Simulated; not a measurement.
# ZnO: a jump of N, part 2 of 3

How high is the barrier in ZnO when interstitial N hops to an equivalent place? Supercell of 12 sites; relaxed ends, then a climbing-image band.

DFT PBE, scalar-relativistic, plane waves, PAW. The steps go on from the part before.

**4. Changing settings: ecutwfc 58.8 Ry, chi_scale 0.1**

input.yaml

```yaml
crystal:
  lattice:
    - [0.0, 0.0, -5.2932331742]
    - [-4.9190861691, -2.8400357239, 0.0]
    - [1.0e-10, 5.6800714478, 0.0]
  atoms:
    - { symbol: Zn, position: [0.4993955884, 0.3333333333, 0.3333333333] }
    - { symbol: Zn, position: [0.4993955884, 0.6666666667, 0.0] }
    - { symbol: Zn, position: [0.4993955884, 0.0, 0.6666666667] }
    - { symbol: Zn, position: [0.9993955884, 0.6666666667, 0.6666666667] }
    - { symbol: Zn, position: [0.9993955884, 0.0, 0.3333333333] }
    - { symbol: Zn, position: [0.9993955884, 0.3333333333, 0.0] }
    - { symbol: O, position: [0.1202944116, 0.3333333333, 0.3333333333] }
    - { symbol: O, position: [0.1202944116, 0.6666666667, 0.0] }
    - { symbol: O, position: [0.1202944116, 0.0, 0.6666666667] }
    - { symbol: O, position: [0.6202944116, 0.6666666667, 0.6666666667] }
    - { symbol: O, position: [0.6202944116, 0.0, 0.3333333333] }
    - { symbol: O, position: [0.6202944116, 0.3333333333, 0.0] }
    - { symbol: "N", position: [0.8110679735, 0.0021415989, -0.0218029291], spin: 1.0 }
basis:
  ecutwfc: "58.8 Ry"
  xc_grid: 2
kpoints:
  mp_grid: { grid: [3, 3, 3], shift: [0.0, 0.0, 0.0] }
hamiltonian:
  xc: pbe
scf:
  occupations: { method: gaussian, width: 0.02 }
  initial_density: { chi_scale: 0.1 }
output:
  forces: true
  eigenvalues: true
magnetization:
  spin_polarized: true
relax:
  adjacent_minimum: "off"
  f_tol: 0.02
  max_steps: 60
```

Started as:

```
> dft run input.yaml --threads 4 --pin off --max-ram 10240MiB --backend cpu --events-out ev --progress --plain --runs-dir out
```

The log of the run:

```text
Warning: RAYON_NUM_THREADS=4 ignored (pool sized by the plan → 4); use --threads N
Engine: dft, x86_64-unknown-linux-gnu
Pseudopotentials: kind: paw
Pseudopotential: Zn, paw, valence charge 12, recommended cutoff 420 eV (normal), Zn.paw
Pseudopotential: O, paw, valence charge 6, recommended cutoff 420 eV (normal), O.paw
Pseudopotential: N, paw, valence charge 5, recommended cutoff 420 eV (normal), N.paw
Functional definition: PBE
  parameter kappa = 0.804
  parameter beta = 0.06672455060314922
  exchange = pbe_x(kappa = kappa, mu = beta*pi^2/3)
  correlation = pbe_c(beta = beta)
Crystal: 13 atoms, lattice volume = 147.897 Å³
Basis set: ecut = 800.0147556320471 eV, 7567 PW (Γ), exchange–correlation on 100×108×108 points (8 copies of the dense FFT grid, shifted against one another)
Bands: 70, of which v1, the nominal top of the filled ones, is band 57 counted from 1 (56 counted from 0)
Symmetry: 1 space group operations
Space group: P1 (ITA 1), of the structure as read, at distance tolerance 5.3e-5 Å
Magnetic group: BNS 1.1 (UNI 1), of the structure as read, at distance tolerance 5.3e-5 Å
k-points: 14 of 27 (time reversal used)
Non-local potential: Zn, projectors of the file, l = 0: 2, l = 1: 2, l = 2: 3, l = 3: 1
Non-local potential: O, projectors of the file, l = 0: 2, l = 1: 2, l = 2: 1
Non-local potential: N, projectors of the file, l = 0: 2, l = 1: 2, l = 2: 1
PAW form: soft (Blöchl's): semilocal exchange-correlation on the pseudo side does not see the compensation charge
PAW one-centre angular grid: Zn, 590 points (default); XC on 64 Gauss nodes
PAW one-centre angular grid: O, 110 points (default); XC on 64 Gauss nodes
PAW one-centre angular grid: N, 110 points (default); XC on 64 Gauss nodes
Initial density: superposition of atomic densities (chi_scale 0.1, normalization cell, long waves kept (reshape's long-wave potential 0.07 eV rms))
Starting moments: Σ|m| = 1 μB on 1 of 13 sites
Initial wavefunctions: pseudopotential atomic-orbital guess
Functional: x = pbe(κ = 0.804, μ = 0.2195149727645171), c = pbe(β = 0.06672455060314922)
SCF iter   1: F=—  HF=-23700.470437 eV  |F-HF|=—  |Δ(HF+E_count)|=         —  Δρ=5.63e-2 (↑5.63e-2 ↓5.61e-2)  dr2=8.33e0  dr2_m=7.63e-1  M=2.808 μB ∫|m|=2.808 μB  β_m=1.00  ethr=3.10e-3  ⟨swp⟩=5.2  Hψ=8614  notcnv=0  defer=24
preconditioner: auto → Resta (q_TF=auto, 2.609 Å⁻¹)  ε∞=6.8  [insulator: Δε(μ)=0.045 eV  Ē_g=13.442 eV  σ=0.020 eV  W_gap=0.67  n_scr=46 (ndim 8)  ℏωp=32.5 eV  f_vac=0.002  D(μ)=4.09/eV (n_scr^D=26)  ε∞_Penn≈6.8]
spin=Collinear: Resta preconditioning applied to the charge; magnetization (m = ρ↑ − ρ↓) channel mixes plain (no charge-response kernel on spin).
SCF iter   2: F=—  HF=-23698.785764 eV  |F-HF|=—  |Δ(HF+E_count)|=    1.68e0  Δρ=2.85e-2 (↑2.85e-2 ↓2.78e-2)  dr2=2.71e0  dr2_m=5.62e-2  M=3.000 μB ∫|m|=3.033 μB  β_m=1.00  ethr=3.10e-3  ⟨swp⟩=3.0  Hψ=3995  notcnv=0  defer=212
SCF iter   3: F=—  HF=-23698.034387 eV  |F-HF|=—  |Δ(HF+E_count)|=   7.51e-1  Δρ=8.12e-3 (↑8.12e-3 ↓7.19e-3)  dr2=3.00e-1  dr2_m=2.84e-3  M=3.000 μB ∫|m|=3.060 μB  β_m=1.00  ethr=2.40e-3  ⟨swp⟩=3.0  Hψ=3409  notcnv=0  defer=233
SCF iter   4: F=—  HF=-23697.947012 eV  |F-HF|=—  |Δ(HF+E_count)|=   8.74e-2  Δρ=3.64e-3 (↑3.55e-3 ↓3.64e-3)  dr2=6.18e-2  dr2_m=2.51e-4  M=3.000 μB ∫|m|=3.069 μB  β_m=1.00  ethr=2.65e-4  ⟨swp⟩=3.0  Hψ=3633  notcnv=0  defer=233
SCF iter   5: F=—  HF=-23698.052916 eV  |F-HF|=—  |Δ(HF+E_count)|=   1.06e-1  Δρ=4.09e-3 (↑3.70e-3 ↓4.09e-3)  dr2=3.85e-2  dr2_m=1.66e-4  M=3.000 μB ∫|m|=3.077 μB  β_m=0.30  ethr=5.47e-5  ⟨swp⟩=3.0  Hψ=3590  notcnv=0  defer=233
Mixer restart at iter 5: flushing history
spin-set hold released at iteration 5 (site moments contracting): the magnetisation degrees of freedom join the quasi-Newton model from the next iteration; the mixer history was flushed
SCF iter   6: F=—  HF=-23698.065340 eV  |F-HF|=—  |Δ(HF+E_count)|=   1.24e-2  Δρ=3.51e-3 (↑3.16e-3 ↓3.51e-3)  dr2=2.98e-2  dr2_m=1.25e-4  M=3.000 μB ∫|m|=3.080 μB  β_m=0.64  ethr=3.41e-5  ⟨swp⟩=3.1  Hψ=3327  notcnv=0  defer=233
SCF iter   7: F=—  HF=-23698.080207 eV  |F-HF|=—  |Δ(HF+E_count)|=   1.49e-2  Δρ=1.27e-3 (↑1.01e-3 ↓1.27e-3)  dr2=3.95e-3  dr2_m=6.95e-5  M=3.000 μB ∫|m|=3.090 μB  β_m=0.51  ethr=2.63e-5  ⟨swp⟩=3.1  Hψ=3434  notcnv=0  defer=233
SCF iter   8: F=—  HF=-23698.076427 eV  |F-HF|=—  |Δ(HF+E_count)|=   3.78e-3  Δρ=2.80e-4 (↑2.70e-4 ↓2.80e-4)  dr2=2.83e-4  dr2_m=2.47e-5  M=3.000 μB ∫|m|=3.092 μB  β_m=0.76  ethr=3.50e-6  ⟨swp⟩=3.2  Hψ=4120  notcnv=0  defer=235
SCF iter   9: F=—  HF=-23698.077101 eV  |F-HF|=—  |Δ(HF+E_count)|=   6.74e-4  Δρ=1.63e-4 (↑1.34e-4 ↓1.63e-4)  dr2=1.12e-4  dr2_m=2.81e-6  M=3.000 μB ∫|m|=3.093 μB  β_m=0.81  ethr=2.51e-7  ⟨swp⟩=2.0  Hψ=3344  notcnv=0  defer=235
SCF iter  10: F=—  HF=-23698.077173 eV  |F-HF|=—  |Δ(HF+E_count)|=   7.15e-5  Δρ=8.84e-5 (↑8.84e-5 ↓8.83e-5)  dr2=4.17e-5  dr2_m=2.70e-7  M=3.000 μB ∫|m|=3.093 μB  β_m=0.77  ethr=9.88e-8  ⟨swp⟩=2.0  Hψ=3205  notcnv=0  defer=235
SCF iter  11: F=-23698.077185 eV  HF=-23698.077184 eV  |F-HF|=9.57e-7  |Δ(HF+E_count)|=   1.09e-5  Δρ=3.08e-5 (↑2.95e-5 ↓3.08e-5)  dr2=5.63e-6  dr2_m=8.10e-9  M=3.000 μB ∫|m|=3.094 μB  ethr=8.85e-9  ⟨swp⟩=10.9  Hψ=12578  notcnv=0
SCF 1 converged in 11 iterations: F = -23698.077185 eV  dr2 = 5.63e-6
relax step   1: F+E_penalty+E_count = -23698.07718474 eV  Δ(F+E_penalty+E_count) = +0.000e0 eV  max|allowed force component| = 1.777e0 eV/Å  Δτ_max = 0.0000 Å  (11 SCF iters, dr2 threshold 1.00e-5 eV, accepted)
[... 13 lines left out ...]
relax step   2: F+E_penalty+E_count = -23698.57680956 eV  Δ(F+E_penalty+E_count) = -4.996e-1 eV  max|allowed force component| = 8.126e-1 eV/Å  Δτ_max = 0.0878 Å  (6 SCF iters, dr2 threshold 1.00e-4 eV, accepted)
[... 10 lines left out ...]
relax step   3: F+E_penalty+E_count = -23698.77113608 eV  Δ(F+E_penalty+E_count) = -1.943e-1 eV  max|allowed force component| = 1.343e-1 eV/Å  Δτ_max = 0.1037 Å  (7 SCF iters, dr2 threshold 4.13e-5 eV, accepted)
[... 11 lines left out ...]
relax step   4: F+E_penalty+E_count = -23698.78608194 eV  Δ(F+E_penalty+E_count) = -1.495e-2 eV  max|allowed force component| = 3.459e-2 eV/Å  Δτ_max = 0.0549 Å  (8 SCF iters, dr2 threshold 1.13e-6 eV, accepted)
[... 11 lines left out ...]
relax step   5: F+E_penalty+E_count = -23698.78761393 eV  Δ(F+E_penalty+E_count) = -1.532e-3 eV  max|allowed force component| = 1.551e-2 eV/Å  Δτ_max = 0.0283 Å  (8 SCF iters, accepted)
SCF converged after 8 iterations
Magnetization: 3.0000 μB (58.0000 up, 55.0000 down)
Absolute magnetization: 3.1484 μB (∫|ρ↑−ρ↓|, with the PAW one-centre terms)
Spin contamination: 0.0120 ħ² per cell (⟨S²⟩ above its minimum at these occupations)
Per-site moments (μB) at R_I (Å): [(0.02168585462187014, 0.8018384811940604), (0.02168608319649871, 0.8018382419277399), (0.021684514755516634, 0.8018361545695452), (0.06207846290432839, 0.798993704576409), (0.06207598103020022, 0.7989842752105093), (0.062078801335876004, 0.7989940435840508), (0.1539483682544149, 0.798993704576409), (0.15394827633972857, 0.7989940435840508), (0.1539341694779562, 0.7989842752105093), (0.16088760552694772, 0.8018384811940604), (0.16090405819512177, 0.8018361545695452), (0.16089089927417752, 0.8018382419277399), (1.4577445600310932, 0.8422182964328608)]
Free energy (F): -23698.787614 eV
Harris-Foulkes:  -23698.787614 eV  (|F-HF|=2.18e-8)
Internal energy: -23698.787614 eV  (E = F + TS)
E sigma→0 (E₀):  -23698.787614 eV
Fermi energy:    8.074732 eV
--- Per-component energies (eV) ---
  E_band       = 208.308095
  E_kinetic    = 1958.455817
  E_local      = -12068.925966  (includes V_loc(G=0)·N_el)
  E_nonlocal   = 4051.309263
  E_hartree    = 4931.158347
  E_xc         = -1319.125244
  E_vxc        = -944.885585  (∫ρ·V_xc dr)
  E_paw        = -12063.637189  (= ΣΔE_a)
  E_vpaw       = -2649.956161  (= ΣTr[D̂ρ^β])
  E_aug_tail   = 0.001094  (compensation charges beyond the density's cutoff)
  E_ewald      = -9188.023735
  E_smearing   = -0.000000  (= −TS)
  E_closure    = 0.000000  (closes the sum)
  Σ components = -23698.787614   (vs F -23698.787614, Δ=0.00e0)
--- Forces (eV/Å), atoms counted from 1 ---
  atom   1  Zn    -0.00420439     0.00244678     0.00427011
  atom   2  Zn     0.00420610     0.00244686     0.00429949
  atom   3  Zn    -0.00000472    -0.00487860     0.00425785
  atom   4  Zn     0.01365336    -0.00780639    -0.00609934
  atom   5  Zn     0.00003154     0.01550562    -0.00579567
  atom   6  Zn    -0.01366699    -0.00784847    -0.00611036
  atom   7  O     -0.00508927     0.00294758    -0.00046938
  atom   8  O      0.00507213     0.00293710    -0.00043252
  atom   9  O      0.00000842    -0.00587362    -0.00060360
  atom  10  O      0.00280752    -0.00159327     0.00117725
  atom  11  O     -0.00001311     0.00316977     0.00098639
  atom  12  O     -0.00282472    -0.00158323     0.00118084
  atom  13  N      0.00002419     0.00013032     0.00339601
  max |Σ_I F_I| component: 5.71e-5 eV/Å
--- Band table (eV; the first three rows and the last of 28) ---
  k-point 0 ↑: bands = ["-10.8574", "-10.0007", "-9.8949", "-9.8949", "-9.8305", "-9.8305", "-6.8493", "0.8590", "0.8591", "1.1087", "1.5292", "1.6210", "1.6211", "1.6567", "1.8202", "1.8202", "2.0050", "2.0050", "2.0370", "2.1005", "2.1962", "2.1962", "2.3008", "2.4481", "2.5189", "2.5189", "2.5466", "2.5657", "2.5657", "2.6134", "2.6134", "2.7598", "2.7598", "2.8175", "2.8285", "2.8796", "2.8796", "3.0762", "3.4022", "3.4022", "3.5743", "3.7737", "3.7737", "4.1805", "4.7031", "4.7031", "4.7402", "5.2749", "5.2749", "5.3970", "6.2950", "6.2950", "6.9357", "7.1228", "7.1228", "7.2925", "7.5309", "7.5309", "8.9190", "13.4915", "14.4107", "14.6238", "14.6239", "14.9286", "15.3590", "15.3590", "16.0436", "16.3514", "17.9308", "17.9308"]
[... 3 lines left out ...]
--- Relaxed structure (5 steps of the walk, 5 accepted, 0 SCFs on fresh bases) ---
  F+E_penalty+E_count = -23698.78761393 eV   max|allowed force component| = 1.551e-2 eV/Å
  atoms:
    - { symbol: Zn, position: [0.4993835741646954, 0.3180143783335409, 0.3161706951036659] }
    - { symbol: Zn, position: [0.4993846813407236, 0.6823139842461691, -0.0016796264457507593] }
    - { symbol: Zn, position: [0.4993801117856607, 0.0001637872336270441, 0.6804715823493219] }
    - { symbol: Zn, position: [0.9968679189964855, 0.669974445368716, 0.6681323728501416] }
    - { symbol: Zn, position: [0.9968766487810309, 0.00016576703729652062, 0.328517368523722] }
    - { symbol: Zn, position: [0.9968675718164287, 0.33035624825730536, -0.0016763395822984861] }
    - { symbol: O, position: [0.12708793780963848, 0.3512886664971599, 0.34944593088305687] }
    - { symbol: O, position: [0.1270887359219362, 0.6490415728104878, -0.0016774081226280657] }
    - { symbol: O, position: [0.12708390868456904, 0.00016545797968905472, 0.6472035454275571] }
    - { symbol: O, position: [0.6049237026164688, 0.645800371721013, 0.6439557959999773] }
    - { symbol: O, position: [0.6049187608482028, 0.0001640061647330144, 0.35268676775355545] }
    - { symbol: O, position: [0.6049231176688188, 0.3545274952309097, -0.001680777153773516] }
    - { symbol: N, position: [0.8444213030653419, 0.00016541801935279226, -0.0016728366865471798] }
```

It took 58 s on 4 threads of Intel Xeon 6975P-C (Granite Rapids), shared host; peak memory 1.3 GiB.

| run | ending | energy change | gap (eV) | abs. moment (μB) | force (eV/Å) | cycles | time |
| --- | --- | --- | --- | --- | --- | --- | --- |
| step 2 | converged | 0 | 0.75 | 3.15 | 0.02 | - | 26 s |
| variant | converged | -5.6 meV/atom | 0.75 | 3.15 | 0.02 | - | 58 s |

More plane waves (800.015 against 420 eV) lower the energy, so the reference carries at least that much basis error.

**5. The band, a jump of 2.65 Å**

The first end is the relaxed cell above; the second is its image under a symmetry operation of the host.

input.yaml

```yaml
crystal:
  lattice:
    - [0.0, 0.0, -5.2932331742]
    - [-4.9190861691, -2.8400357239, 0.0]
    - [1.0e-10, 5.6800714478, 0.0]
  atoms:
    - { symbol: Zn, position: [0.5006579785, 0.3178832697, 0.3178831535] }
    - { symbol: Zn, position: [0.5006592704, 0.6821156941, -1.0002e-06] }
    - { symbol: Zn, position: [0.5006543023, -1.1272e-06, 0.682116704] }
    - { symbol: Zn, position: [0.9981279394, 0.6698124065, 0.6698131496] }
    - { symbol: Zn, position: [0.9981368746, 1.0507e-06, 0.3301934213] }
    - { symbol: Zn, position: [0.9981276167, 0.330189453, 1.792e-06] }
    - { symbol: O, position: [0.1283576761, 0.351198003, 0.3511983972], spin: 0.17 }
    - { symbol: O, position: [0.1283585859, 0.6488031497, 1.0002e-06], spin: 0.17 }
    - { symbol: O, position: [0.1283532809, 7.588e-07, 0.6488081732], spin: 0.17 }
    - { symbol: O, position: [0.606155906, 0.6456754935, 0.6456742743], spin: 0.18 }
    - { symbol: O, position: [0.6061503293, -7.588e-07, 0.3543259107], spin: 0.18 }
    - { symbol: O, position: [0.6061549372, 0.3543230002, -2.1518e-06], spin: 0.18 }
    - { symbol: "N", position: [0.8458570867, 1.663e-06, 5.3701e-06], spin: 1.6 }
basis:
  ecutwfc: 420
  xc_grid: 2
kpoints:
  mp_grid: { grid: [3, 3, 3], shift: [0.0, 0.0, 0.0] }
hamiltonian:
  xc: pbe
scf:
  occupations: { method: gaussian, width: 0.02 }
output:
  forces: true
magnetization:
  spin_polarized: true
neb:
  images: 5
  f_tol: 0.05
  max_iterations: 70
  order_check: false
  final_atoms:
    - { symbol: Zn, position: [0.4981368746, 0.3301934213, 0.3301923705] }
    - { symbol: Zn, position: [0.4981279394, 0.6698131496, 7.43e-07] }
    - { symbol: Zn, position: [0.4981276167, 1.792e-06, 0.6698123391] }
    - { symbol: Zn, position: [1.0006543023, 0.682116704, 0.6821178313] }
    - { symbol: Zn, position: [1.0006592704, -1.0002e-06, 0.3178833057] }
    - { symbol: Zn, position: [1.0006579785, 0.3178831535, -1.162e-07] }
    - { symbol: O, position: [0.1061503293, 0.3543259107, 0.3543266695] }
    - { symbol: O, position: [0.106155906, 0.6456742743, -1.2192e-06] }
    - { symbol: O, position: [0.1061549372, -2.1518e-06, 0.645674848] }
    - { symbol: O, position: [0.6283532809, 0.6488081732, 0.6488074144] }
    - { symbol: O, position: [0.6283585859, 1.0002e-06, 0.3511978505] }
    - { symbol: O, position: [0.6283576761, 0.3511983972, 3.942e-07] }
    - { symbol: "N", position: [0.3458570867, 5.3701e-06, 3.7071e-06] }
```

Started as:

```
> dft run input.yaml --threads 4 --pin off --max-ram 10240MiB --backend cpu --events-out ev --progress --plain --runs-dir out
```

The log of the run (excerpt; [...] marks lines left out):

```text
Warning: neb: disabling space-group detection — the band's intermediate images generally break the endpoint symmetry, so no spatial operation reduces the k-mesh or symmetrises the density, except that a semilocal band can use its path's symmetry ahead of convergence; time reversal is [...]
Warning: RAYON_NUM_THREADS=4 ignored (pool sized by the plan → 4); use --threads N
[...]
Pseudopotentials: kind: paw
Pseudopotential: Zn, paw, valence charge 12, recommended cutoff 420 eV (normal), Zn.paw
Pseudopotential: O, paw, valence charge 6, recommended cutoff 420 eV (normal), O.paw
[...]
spin-set hold released at iteration 7 (site moments contracting): the magnetisation degrees of freedom join the quasi-Newton model from the next iteration; the mixer history was flushed
[...]
NEB image 3
[...]
spin=Collinear: Kerker preconditioning applied to the charge; magnetization (m = ρ↑ − ρ↓) channel mixes plain (no charge-response kernel on spin).
[...]
spin=Collinear: Resta preconditioning applied to the charge; magnetization (m = ρ↑ − ρ↓) channel mixes plain (no charge-response kernel on spin).
[...]
[...]
```

Caution: the run may have ended on a state that is not the lowest.

[end of part 2 of 3]
